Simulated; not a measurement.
# As4PRh10: single points about a listed cell

How near equilibrium is the listed cell of As4PRh10 at this level of theory?

Computed with an electronic-structure code (DFT r2SCAN, scalar-relativistic, plane waves, PAW, unless a step's input says otherwise).

### 1 The system as given

Symmetry: R-3m, No. 166, trigonal system. Conventional cell: a = 4.036 Å, b = 4.036 Å, c = 49.781 Å, α = 90.00°, β = 90.00°, γ = 120.00°. P (site symmetry -3m) is surrounded by 8 Rh at 2.36 to 2.45 Å. Around As (site symmetry 3m) lie 8 Rh at 2.47 to 2.51 Å. Around As (site symmetry 3m) lie 8 Rh at 2.48 to 2.53 Å. Around Rh (site symmetry 3m) lie 1 P at 2.36 Å and 3 As at 2.50 Å. Around Rh (site symmetry 3m) lie 4 As at 2.48 to 2.52 Å. Rh (site symmetry 3m) has 4 As at 2.48 to 2.51 Å as nearest neighbours. Rh (site symmetry 3m) is surrounded by 3 P at 2.45 Å and 1 As at 2.50 Å and 6 Rh at 2.77 to 2.83 Å. Rh (site symmetry 3m) has 4 As at 2.47 to 2.53 Å as nearest neighbours.

Coordinates:

```cif
data_structure
_symmetry_space_group_name_H-M 'R-3m:H'
_symmetry_Int_Tables_number 166
_cell_length_a 4.0365
_cell_length_b 4.0365
_cell_length_c 49.7809
_cell_angle_alpha 90.000
_cell_angle_beta 90.000
_cell_angle_gamma 120.000
_cell_volume 702.43
loop_
_atom_site_label
_atom_site_type_symbol
_atom_site_symmetry_multiplicity
_atom_site_Wyckoff_symbol
_atom_site_fract_x
_atom_site_fract_y
_atom_site_fract_z
_atom_site_occupancy
P1 P 3 a 0.00000 0.00000 0.00000 1
As1 As 6 c 0.66667 0.33333 0.73192 1
As2 As 6 c 0.00000 0.00000 0.79944 1
Rh1 Rh 6 c 0.00000 0.00000 0.95267 1
Rh2 Rh 6 c 0.33333 0.66667 0.81667 1
Rh3 Rh 6 c 0.66667 0.33333 0.88424 1
Rh4 Rh 6 c 0.66667 0.33333 0.68162 1
Rh5 Rh 6 c 0.00000 0.00000 0.74866 1
```

The structure comes from the Materials Project (structure only).

### 2 A first look at the start

Contents of input.yaml:

```yaml
crystal:
  lattice:
    - [2.0182431381, 1.1652332191, 16.59363598]
    - [-2.0182431381, 1.1652332191, 16.59363598]
    - [0.0, -2.3304664382, 16.59363598]
  atoms:
    - { symbol: P, position: [0.0, 0.0, 0.0] }
    - { symbol: As, position: [0.398582, 0.398582, 0.398582] }
    - { symbol: As, position: [0.799438, 0.799438, 0.799438] }
    - { symbol: As, position: [0.200562, 0.200562, 0.200562] }
    - { symbol: As, position: [0.601418, 0.601418, 0.601418] }
    - { symbol: Rh, position: [0.952672, 0.952672, 0.952672] }
    - { symbol: Rh, position: [0.150006, 0.150006, 0.150006] }
    - { symbol: Rh, position: [0.550911, 0.550911, 0.550911] }
    - { symbol: Rh, position: [0.348288, 0.348288, 0.348288] }
    - { symbol: Rh, position: [0.748656, 0.748656, 0.748656] }
    - { symbol: Rh, position: [0.651712, 0.651712, 0.651712] }
    - { symbol: Rh, position: [0.849994, 0.849994, 0.849994] }
    - { symbol: Rh, position: [0.251344, 0.251344, 0.251344] }
    - { symbol: Rh, position: [0.047328, 0.047328, 0.047328] }
    - { symbol: Rh, position: [0.449089, 0.449089, 0.449089] }
basis:
  ecutwfc: 500
kpoints:
  mp_grid: { grid: [6, 6, 6] }
hamiltonian:
  xc: r2scan
scf:
  occupations: { method: gaussian, width: 0.1 }
output:
  forces: true
  stress: true
  eigenvalues: true
```

On the command line:

```console
$ dft run input.yaml --threads 4 --pin off --max-ram 7168MiB --backend cpu --events-out ev --progress --plain --runs-dir out
```

Standard output, cut to the lines that bear on the results:

```text
Warning: RAYON_NUM_THREADS=4 ignored (pool sized by the plan → 4); use --threads N
[...]
Pseudopotentials: kind: paw
Pseudopotential: P, paw, valence charge 5, recommended cutoff 500 eV (meta_gga), P.paw
Pseudopotential: As, paw, valence charge 15, recommended cutoff 500 eV (meta_gga), As.paw
Pseudopotential: Rh, paw, valence charge 17, recommended cutoff 500 eV (meta_gga), Rh.paw
Functional definition: r2SCAN
[...]
Crystal: 15 atoms, lattice volume = 234.142 Å³
Basis set: ecut = 500 eV, 6037 PW (Γ), FFT grids on a1−a3, a2−a3, a3, exchange–correlation on 120×120×500 points (64 copies of the dense FFT grid, shifted against one another)
Bands: 141, of which v1, the nominal top of the filled ones, is band 118 counted from 1 (117 counted from 0)
Symmetry: 12 space group operations
Space group: R-3m (ITA 166), of the structure as read, at distance tolerance 6.2e-5 Å
k-points: 32 of 216
[...]
SCF iter   1: F=—  HF=-84378.732245 eV  |F-HF|=—  |Δ(HF+E_count)|=         —  Δρ=9.39e-3  dr2=1.36e-1  dr2_τ=1.21e-1  ethr=1.77e-3  ⟨swp⟩=6.0  Hψ=16175  notcnv=0  defer=22
[...]
SCF iter   8: F=-84378.827159 eV  HF=-84378.827159 eV  |F-HF|=4.64e-9  |Δ(HF+E_count)|=   3.11e-8  Δρ=2.03e-6  dr2=4.41e-9  dr2_τ=7.27e-10  ethr=4.26e-11  ⟨swp⟩=10.3  Hψ=19810  notcnv=0
[...]
SCF converged after 8 iterations
Free energy (F): -84378.827159 eV
[...]
E sigma→0 (E₀):  -84378.814300 eV
Entropy (-TS):   -0.025717 eV (-1.714 meV/atom)
Fermi energy:    17.346248 eV
[...]
--- Forces (eV/Å), atoms counted from 1 ---
  atom   1  P     -0.00000000     0.00000000    -0.00000000
  atom   2  As    -0.00000000    -0.00000000    -0.02592207
  atom   3  As     0.00000000     0.00000000     0.01232360
  atom   4  As    -0.00000000    -0.00000000    -0.01232360
  atom   5  As     0.00000000     0.00000000     0.02592207
  atom   6  Rh    -0.00000000     0.00000000    -0.03924039
  atom   7  Rh    -0.00000000     0.00000000    -0.07930689
  atom   8  Rh    -0.00000000     0.00000000    -0.04413538
[...]
--- Stress (GPa, compression-positive) ---
       -6.594416      -0.000000      -0.000000
       -0.000000      -6.594416      -0.000000
       -0.000000      -0.000000      -7.400969
  P = ⅓ Tr σ = -6.8633 GPa (-68.633 kbar)
--- Band table (eV; the first three rows and the last of 32) ---
[...]
```

Wall time 36 s (4 threads of Arm Neoverse V1, shared host); peak memory 2 GiB.

From the probe: pressure -6.9 GPa, largest force 0.08 eV/Å, gap on this mesh none (metal). The gap decides the next run's mesh: 12×12×12 points.

### 3 The listed cell as it stands

Changes to input.yaml since step 2:

```diff
@@ -24,3 +24,3 @@
 kpoints:
-  mp_grid: { grid: [6, 6, 6] }
+  mp_grid: { grid: [12, 12, 12] }
 hamiltonian:
@@ -33 +33,2 @@
   eigenvalues: true
+  populations: true
```

On the command line:

```console
$ dft run input.yaml --threads 4 --pin off --max-ram 7168MiB --backend cpu --events-out ev --progress --plain --runs-dir out
```

Standard output, cut to the lines that bear on the results:

```text
Warning: RAYON_NUM_THREADS=4 ignored (pool sized by the plan → 4); use --threads N
[...]
[... 5 set-up lines as earlier in the session ...]
[...]
Crystal: 15 atoms, lattice volume = 234.142 Å³
Basis set: ecut = 500 eV, 6037 PW (Γ), FFT grids on a1−a3, a2−a3, a3, exchange–correlation on 120×120×500 points (64 copies of the dense FFT grid, shifted against one another)
Bands: 141, of which v1, the nominal top of the filled ones, is band 118 counted from 1 (117 counted from 0)
[... 2 set-up lines as earlier in the session ...]
k-points: 189 of 1728
[...]
  atom   4  As    -0.00000000    -0.00000000    -0.02857259
  atom   5  As     0.00000000     0.00000000     0.00356313
  atom   6  Rh    -0.00000000     0.00000000    -0.02551696
  atom   7  Rh    -0.00000000     0.00000000    -0.08739162
  atom   8  Rh    -0.00000000     0.00000000    -0.02257612
[...]
--- Stress (GPa, compression-positive) ---
       -6.636074      -0.000000      -0.000000
       -0.000000      -6.636074       0.000000
       -0.000000       0.000000      -7.297634
  P = ⅓ Tr σ = -6.8566 GPa (-68.566 kbar)
--- Band table (eV; the first three rows and the last of 189) ---
[...]
--- Löwdin populations: 15 sites ---
  site symbol       q [e]
     0      P      4.8958
     1     As     14.9738
     2     As     14.9737
     3     As     14.9737
     4     As     14.9738
     5     Rh     16.8785
     6     Rh     16.8851
     7     Rh     16.8871
     8     Rh     16.8794
     9     Rh     16.8913
    10     Rh     16.8794
    11     Rh     16.8851
    12     Rh     16.8913
    13     Rh     16.8785
    14     Rh     16.8871
  spilling = 0.005814 (of n_electrons = 235.000000)
```

It took 4.5 min on 4 threads of Arm Neoverse V1, shared host; peak memory 5 GiB.

Site by site:

| atom | Löwdin electrons |
| --- | --- |
| P1 | 4.90 |
| As2 | 14.97 |
| As3 | 14.97 |
| As4 | 14.97 |
| As5 | 14.97 |
| Rh6 | 16.88 |
| Rh7 | 16.89 |
| Rh8 | 16.89 |
| Rh9 | 16.88 |
| Rh10 | 16.89 |
| Rh11 | 16.88 |
| Rh12 | 16.89 |
| Rh13 | 16.89 |
| Rh14 | 16.88 |
| Rh15 | 16.89 |

The Löwdin counts miss 1.37 of the 235 electrons, which the atomic orbitals do not span, so they are no charges.

### 4 Summary of results

```
step         case  energy (meV/atom)  pressure (GPa)  largest force (eV/Å)  gap on the mesh (eV)
      listed cell                  0            -6.9                  0.09                  0.00
```

Energies are counted from the listed cell, with the smearing taken to zero. A gap of 0.00 means none on the mesh at this level.

**Reading.** The listed cell carries -6.9 GPa and forces up to 0.09 eV/Å at this level, so it is not this functional's equilibrium.
